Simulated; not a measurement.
# CaIn4Ir: a trial structure relaxed, part 3 of 3

Aim: relax CaIn4Ir from this start, structure listed in a database for this formula (Pmma, No. 51), and see where it ends.

DFT PBE, scalar-relativistic, plane waves, PAW.

## (4) A further run, with the input changed

input.yaml reads:

```yaml
crystal:
  lattice:
    - [8.8079957461, 0.0, 0.0]
    - [0.0, 4.299077458, 0.0]
    - [0.0, 0.0, 7.5553567717]
  atoms:
    - { symbol: Ca, position: [0.25, 0.0, 0.4026820593] }
    - { symbol: Ca, position: [0.75, 0.0, 0.5973179407] }
    - { symbol: In, position: [0.0, 0.0, 0.0] }
    - { symbol: In, position: [0.565534673, 0.5, 0.3149075307] }
    - { symbol: In, position: [0.25, 0.5, 0.0685939533] }
    - { symbol: In, position: [0.5, 0.0, 0.0] }
    - { symbol: In, position: [0.75, 0.5, 0.9314060467] }
    - { symbol: In, position: [0.934465327, 0.5, 0.3149075307] }
    - { symbol: In, position: [0.065534673, 0.5, 0.6850924693] }
    - { symbol: In, position: [0.434465327, 0.5, 0.6850924693] }
    - { symbol: Ir, position: [0.25, 0.0, 0.8056922996] }
    - { symbol: Ir, position: [0.75, 0.0, 0.1943077004] }
basis:
  ecutwfc: 420
kpoints:
  mp_grid: { grid: [4, 10, 6] }
hamiltonian:
  xc: pbe
  dispersion: d4
scf:
  occupations: { method: gaussian, width: 0.1 }
output:
  forces: true
  eigenvalues: true
  stress: true
total_charge: 1
```

On the command line:

```bash
> dft run input.yaml --threads 1 --pin off --max-ram 2560MiB --backend cpu --events-out ev --progress --plain --runs-dir out
```

Standard output, shortened:

```text
Warning: RAYON_NUM_THREADS=1 ignored (pool sized by the plan → 1); use --threads N
[...]
Pseudopotentials: kind: paw
Pseudopotential: Ca, paw, valence charge 10, recommended cutoff 420 eV (normal), Ca.paw
Pseudopotential: In, paw, valence charge 13, recommended cutoff 420 eV (normal), In.paw
Pseudopotential: Ir, paw, valence charge 17, recommended cutoff 420 eV (normal), Ir.paw
Functional definition: PBE
[...]
Crystal: 12 atoms, lattice volume = 286.093 Å³
[...]
  atom   5  In     0.00000000    -0.00000000    -0.06250199
  atom   6  In     0.00000000     0.00000000     0.00000000
  atom   7  In     0.00000000     0.00000000     0.06250199
  atom   8  In    -0.04732114    -0.00000000    -0.03606367
[...]
--- Stress (GPa, compression-positive) ---
       -0.549189       0.000000       0.000000
        0.000000      -0.983386      -0.000000
        0.000000      -0.000000      -0.401946
  P = ⅓ Tr σ = -0.6448 GPa (-6.448 kbar)
--- Band table (eV; the first three rows and the last of 72) ---
[...]
```

It took 1.8 min on 1 thread of Arm Neoverse V2, shared host; peak memory 1.4 GiB.

## (5) Can this result be trusted?

This run ends as converged. That alone doesn't make the input a sound one.

The suspect setting: total_charge is 1. The typed charge changes the electron count, so this is no longer the system that was meant.

To undo it: delete total_charge (the default then holds).

| run | ending | energy change | pressure (GPa) | gap (eV) | force (eV/Å) | cycles | time |
| --- | --- | --- | --- | --- | --- | --- | --- |
| step 3 | converged | - | 0.0 | 0.00 | 0.00 | - | 8.8 min |
| altered | converged | not comparable | -0.6 | 0.00 | 0.06 | 10 | 1.8 min |

Total energies don't compare across a change of charge; the pressure goes from 0.0 to -0.6 GPa and the largest force goes from 0.00 to 0.06 eV/Å. The dispersion term changed too.

## (6) Results

This closing draws on all 3 parts. Changes of volume or cell count from the first structure of part 1.

Formation energies count from the elements, computed with the same settings in runs not shown here.

| quantity | value |
| --- | --- |
| cell | a = 8.808 Å, b = 4.299 Å, c = 7.555 Å, α = 90.00°, β = 90.00°, γ = 90.00° |
| space group | Pmma (No. 51) |
| volume | 23.84 Å³/atom |
| gap on the mesh | none (metal) |
| formation energy from the elements | -0.339 eV/atom |

**Reading.** The space group stayed Pmma, and from the first guess the volume went from 23.26 to 23.84 Å³/atom. With -0.34 eV/atom it lies under the elements, which doesn't yet make it stable against other compounds of them. The runs treat Ir without spin-orbit coupling.

In a charged cell the pressure and stress hold a term of the neutralising background, so they aren't those of the solid.
